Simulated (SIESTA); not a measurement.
Here is a SIESTA 5.4.2 calculation.

The input InAg.fdf:

```
SystemName                      InAg
SystemLabel                     InAg
NumberOfSpecies                 2
NumberOfAtoms                   2
%block ChemicalSpeciesLabel
  1  49 In
  2  47 Ag
%endblock ChemicalSpeciesLabel

LatticeConstant                 1.0 Ang
%block LatticeVectors
     3.4647886600     0.0000000000     0.0000000000
     0.0000000000     3.4647886600     0.0000000000
     0.0000000000     0.0000000000     3.4647886600
%endblock LatticeVectors
AtomicCoordinatesFormat         Fractional
%block AtomicCoordinatesAndAtomicSpecies
     0.5000000000     0.5000000000     0.5000000000  1  In
     0.0000000000     0.0000000000     0.0000000000  2  Ag
%endblock AtomicCoordinatesAndAtomicSpecies

%block kgrid.MonkhorstPack
    8   0   0  0.0
    0   8   0  0.0
    0   0   8  0.0
%endblock kgrid.MonkhorstPack
XC.Functional                   LDA
XC.Authors                      PW92
PAO.BasisSize                   DZP
PAO.EnergyShift                 0.003 Ry
Mesh.Cutoff                     800 Ry
OccupationFunction              FD
ElectronicTemperature           0.05 eV
MaxSCFIterations                120
SCF.MustConverge                false
SCF.Mixer.Method                Pulay
SCF.Mixer.Weight                0.25
SCF.Mixer.History               8
SCF.DM.Tolerance                5.0e-05
SCF.H.Tolerance                 1.0e-03 eV
WriteForces                     true
Charge.Mulliken                 end
BandLinesScale                  ReciprocalLatticeVectors
%block BandLines
    1    0.000000   0.000000   0.000000  \Gamma
   11    0.000000   0.500000   0.000000  X
   11    0.500000   0.500000   0.000000  M
   15    0.000000   0.000000   0.000000  \Gamma
   18    0.500000   0.500000   0.500000  R
   15    0.000000   0.500000   0.000000  X
    1    0.500000   0.500000   0.000000  M
   11    0.500000   0.500000   0.500000  R
%endblock BandLines
%block PAO.Basis
  In 4
  n=5 0 2
    6.941 0.000
  n=5 1 2
    9.500 0.000
  n=4 2 2
    4.114 0.000
  n=5 2 1
    9.500
  Ag 5
  n=4 0 2
    2.727 0.000
  n=5 0 2
    7.811 0.000
  n=4 1 2
    3.107 0.000
  n=5 1 1
    7.811
  n=4 2 2
    5.129 0.000
%endblock PAO.Basis
```

Potentials or basis: PseudoDojo 0.4 standard (LDA files), DZP (energy shift 0.003 Ry; two zetas on semicore shells).

Run with:

```sh
$ siesta < InAg.fdf > InAg.out 2>&1
```

Q: Estimate the band gap on the k mesh.

A: None (metal or under the smearing width).

Q: What does it give for the pressure?

A: -5.0 GPa.

Levels at the corners of the path, in eV from the Fermi level:
| point | band 13 | band 14 | band 15 | band 16 | band 17 | band 18 | band 19 | band 20 |
| --- | --- | --- | --- | --- | --- | --- | --- | --- |
| Γ | -4.62 | -4.62 | -4.62 | 3.23 | 3.23 | 3.23 | 7.25 | 8.58 |
| X | -5.10 | -5.10 | -4.65 | -3.46 | 7.18 | 7.18 | 9.00 | 9.00 |
| M | -4.83 | -4.28 | -2.47 | -2.47 | -1.27 | 0.25 | 7.89 | 11.63 |
| Γ | -4.62 | -4.62 | -4.62 | 3.23 | 3.23 | 3.23 | 7.25 | 8.58 |
| R | -4.26 | -4.26 | -1.23 | 2.31 | 2.31 | 2.31 | 2.62 | 2.62 |
| X | -5.10 | -5.10 | -4.65 | -3.46 | 7.18 | 7.18 | 9.00 | 9.00 |
| M | -4.83 | -4.28 | -2.47 | -2.47 | -1.27 | 0.25 | 7.89 | 11.63 |
| R | -4.26 | -4.26 | -1.23 | 2.31 | 2.31 | 2.31 | 2.62 | 2.62 |

Caveat: short orbitals over semicore shells can move pressures by several GPa; spin-orbit coupling is left out, which moves the levels of the heavy elements; the basis of atomic orbitals isn't converged, which shifts pressures, moduli and gaps.

Cost: the LDA band structure behind this (2 atoms in its input) needed 81 s of wall time on one thread of Arm Neoverse V2. The host was shared, so the time is rough.
